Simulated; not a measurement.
# CH5B2N: single points with varied inputs, part 2 of 2

Gaussian basis; the settings change from run to run. The steps go on from the part before.

**9. HSE06/cc-pVDZ**

Set apart from the defaults: finite nuclei, D4 dispersion.

in.yaml reads:

```yaml
crystal:
  periodic: [false, false, false]
  atoms:
    - {symbol: N, position_ang: [-0.627929, 1.206955, -0.938359]}
    - {symbol: B, position_ang: [0.209854, 0.263622, -0.380906]}
    - {symbol: B, position_ang: [1.229501, -0.828307, 0.050071]}
    - {symbol: C, position_ang: [-0.042610, -0.855557, 0.837856]}
    - {symbol: H, position_ang: [-0.479522, 1.560402, -1.867970]}
    - {symbol: H, position_ang: [-1.402082, 1.632306, -0.456883]}
    - {symbol: H, position_ang: [2.331142, -1.092630, 0.399919]}
    - {symbol: H, position_ang: [-1.059179, -0.887115, 0.429698]}
    - {symbol: H, position_ang: [-0.070575, -1.045877, 1.909473]}
basis:
  gaussian: {orbitals: cc-pVDZ, nuclear_model: gaussian}
hamiltonian: {xc: {name: HSE06}, dispersion: d4}
output: {forces: true}
```

Command:

```console
> dft run in.yaml --threads 2 --pin off --events-out ev --progress --plain --max-ram 4352MiB
```

Standard output:

```text
Functional definition: HSE06
  name "HSE06"
  cite "Heyd, Scuseria & Ernzerhof, J. Chem. Phys. 118, 8207 (2003) doi:10.1063/1.1564060"
  cite "Krukau, Vydrov, Izmaylov & Scuseria, J. Chem. Phys. 125, 224106 (2006) doi:10.1063/1.2404663"
  cite "Heyd & Scuseria, J. Chem. Phys. 120, 7274 (2004) doi:10.1063/1.1668634"
  cite "Ernzerhof & Perdew, J. Chem. Phys. 109, 3313 (1998) doi:10.1063/1.476928"
  cite "Perdew, Burke & Ernzerhof, Phys. Rev. Lett. 77, 3865 (1996) doi:10.1103/PhysRevLett.77.3865"
  parent pbe
  parameter a = 0.25
  parameter omega = 0.11/bohr
  # The whole range is PBE's own exchange, as in plane waves. The composition of these papers is wPBEh.
  exchange = pbe_x - a*pbe_x_sr(omega) + a*exact_x_sr(omega)
  correlation = pbe_c
746 factors; integrals over basis functions are off by at most 1.3e-3 eV
79 factors; integrals over basis functions are off by at most 3.1e-7 eV
mean field evaluation 1: about -3946.9987 eV, gradient 5.8e1 eV
mean field evaluation 2: about -3942.4604 eV, gradient 7.1e1 eV
mean field evaluation 4: about -3954.8746 eV, gradient 3.1e0 eV
mean field evaluation 8: about -3954.9027 eV, gradient 3.4e-2 eV
mean field -3954.90266165 eV, -145.3399920865 hartree, gradient 6.0e-5 eV, S^2 0.000000; 0 other end points of the search recorded, 0 dependent functions left out
the calculation of the forces begins
reference -3954.90269575 eV, -145.3399933393 hartree; 14, 14 occupied and 67, 67 virtual orbitals, 746 factors
Total energy: -3955.00344516 eV, -145.3436958119 hartree
Atom 0 at    -0.627929     1.206955    -0.938359 Å, force     0.065877    -0.123431     0.067370 eV/Å
Atom 1 at     0.209854     0.263622    -0.380906 Å, force    -0.092419     0.263313    -0.112736 eV/Å
Atom 2 at     1.229501    -0.828307     0.050071 Å, force     0.186988    -0.204800    -0.114480 eV/Å
Atom 3 at    -0.042610    -0.855557     0.837856 Å, force     0.036744    -0.024796     0.005863 eV/Å
Atom 4 at    -0.479522     1.560402    -1.867970 Å, force     0.045544     0.091829    -0.268956 eV/Å
Atom 5 at    -1.402082     1.632306    -0.456883 Å, force    -0.212178     0.119381     0.142140 eV/Å
Atom 6 at     2.331142    -1.092630     0.399919 Å, force     0.233719    -0.052829     0.074131 eV/Å
Atom 7 at    -1.059179    -0.887115     0.429698 Å, force    -0.256742    -0.021779    -0.114535 eV/Å
Atom 8 at    -0.070575    -1.045877     1.909473 Å, force    -0.007533    -0.046889     0.321202 eV/Å
Dipole moment:    -0.539162     0.395039    -0.096542 e Å
```

Run time: 1.4 s. Hardware: 2 threads of Arm Neoverse V1, shared host.

Largest force 0.325 eV/Å, dipole 3.24 D.

**10. PBE0-DH/6-31++G****

Options: multiplicity 3, atoms shaken by 0.03 Å.

in.yaml reads:

```yaml
crystal:
  periodic: [false, false, false]
  atoms:
    - {symbol: N, position_ang: [-0.601531, 1.204259, -0.936236]}
    - {symbol: B, position_ang: [0.197242, 0.230399, -0.389283]}
    - {symbol: B, position_ang: [1.170084, -0.808765, 0.067740]}
    - {symbol: C, position_ang: [-0.073581, -0.840079, 0.825053]}
    - {symbol: H, position_ang: [-0.476743, 1.582631, -1.839135]}
    - {symbol: H, position_ang: [-1.439509, 1.611622, -0.464285]}
    - {symbol: H, position_ang: [2.334705, -0.981419, 0.410042]}
    - {symbol: H, position_ang: [-1.043584, -0.899439, 0.476304]}
    - {symbol: H, position_ang: [-0.116574, -0.985506, 1.910412]}
basis:
  gaussian: {orbitals: "6-31++G**"}
magnetization: {spin_polarized: true, initial_magnetization: 2}
hamiltonian: {xc: {name: PBE0-DH}}
output: {forces: true}
```

Launched as before.

Standard output:

```text
Functional definition: PBE0-DH
  name "PBE0-DH"
  cite "Brémond & Adamo, J. Chem. Phys. 135, 024106 (2011) doi:10.1063/1.3604569"
  cite "Perdew, Burke & Ernzerhof, Phys. Rev. Lett. 77, 3865 (1996) doi:10.1103/PhysRevLett.77.3865"
  parameter a = 1/2
  parameter c = 1/8
  exchange = (1 - a)*pbe_x + a*exact_x
  correlation = (1 - c)*pbe_c + c*(mp2_os + mp2_ss)
957 factors; integrals over basis functions are off by at most 1.2e-3 eV
mean field evaluation 1: about -3941.1683 eV, gradient 4.2e1 eV
mean field evaluation 2: about -3941.2303 eV, gradient 4.2e1 eV
mean field evaluation 4: about -3949.3652 eV, gradient 3.0e0 eV
mean field evaluation 8: about -3949.4455 eV, gradient 4.2e-1 eV
mean field evaluation 16: about -3949.4514 eV, gradient 1.6e-2 eV
mean field evaluation 32: about -3949.4514 eV, gradient 2.0e-6 eV
mean field -3949.45139892 eV, -145.1396618762 hartree, gradient 2.0e-6 eV, S^2 2.006916; 2 other end points of the search recorded, 0 dependent functions left out
4 core orbitals not correlated: weight in the atoms' cores, before any rotation towards them, 1.000 or more for the frozen orbitals, at most 0.000 for the correlated occupied ones
reference -3949.45144227 eV, -145.1396634690 hartree; 11, 9 occupied and 91, 93 virtual orbitals, 957 factors
second order -15.84131627 eV of doubles, -0.00000000 eV of singles
the calculation of the forces begins
Total energy: -3951.43160680 eV, -145.2124331734 hartree
Atom 0 at    -0.601531     1.204259    -0.936236 Å, force    -2.031799     0.989098     0.561465 eV/Å
Atom 1 at     0.197242     0.230399    -0.389283 Å, force    -1.280492     3.602437     0.810176 eV/Å
Atom 2 at     1.170084    -0.808765     0.067740 Å, force     5.019033    -3.296646     0.933476 eV/Å
Atom 3 at    -0.073581    -0.840079     0.825053 Å, force    -0.848389    -0.807848     0.876993 eV/Å
Atom 4 at    -0.476743     1.582631    -1.839135 Å, force     0.345253     0.474259    -0.772976 eV/Å
Atom 5 at    -1.439509     1.611622    -0.464285 Å, force     1.313982    -0.982632    -0.673756 eV/Å
Atom 6 at     2.334705    -0.981419     0.410042 Å, force    -0.779549    -0.039443    -1.057349 eV/Å
Atom 7 at    -1.043584    -0.899439     0.476304 Å, force    -2.401206    -1.553439    -0.863713 eV/Å
Atom 8 at    -0.116574    -0.985506     1.910412 Å, force     0.663167     1.614214     0.185685 eV/Å
Dipole moment:    -0.497206     0.449768    -0.171933 e Å
```

Wall time 11 s (2 threads of Arm Neoverse V1, shared host).

Largest force 6.077 eV/Å, dipole 3.32 D, ⟨S²⟩ 2.007.

**11. All runs side by side**

```
                 level  charge  multiplicity  geometry  functions  energy (eV)   time
     wB97X-V/def2-TZVP       0             1    shaken        154    -3959.011    8 s
   revPBE/ANO-RCC-VTZP       0             1   relaxed        190    -3962.689    4 s
           RPBE/6-31G*       0             1   relaxed         70    -3960.107  3.2 s
   B2GP-PLYP/6-31++G**       1             2    shaken        106    -3945.208    7 s
rPW86-PBE/x2c-TZVPPall       0             1   relaxed        194    -3972.753  7.5 s
     RPBE/x2c-TZVPPall       0             1    scaled        194    -3963.284  2.3 s
          wB97/cc-pVDZ       0             1    shaken         81    -3958.847  1.4 s
         HSE06/cc-pVDZ       0             1   relaxed         81    -3955.003  1.4 s
     PBE0-DH/6-31++G**       0             3    shaken        106    -3951.432   11 s
```

**12. Summary of results**

The summary covers parts 1 to 2.

```
                                         quantity                    value
                                             runs                        9
                                         quickest      wB97/cc-pVDZ, 1.4 s
                                          slowest  PBE0-DH/6-31++G**, 11 s
spread of total energies, same state and geometry                  17.7 eV
                  dipole, same state and geometry           3.03 to 3.26 D
```

PBE0-DH/6-31++G** took 8 times as long as wB97/cc-pVDZ. The jobs differ in tasks and options as well as level. Total energies at one charge and spin differ by 18 eV between levels, so only differences within one level mean anything. At the PBE0-D4/def2-TZVP geometry and in the same state, runs without warnings or point charges leave forces up to 0.66 eV/Å (RPBE/6-31G*), against 11.3 eV/Å where the atoms were moved. At that geometry and state the dipole changes by 7 % between the lowest and highest value.
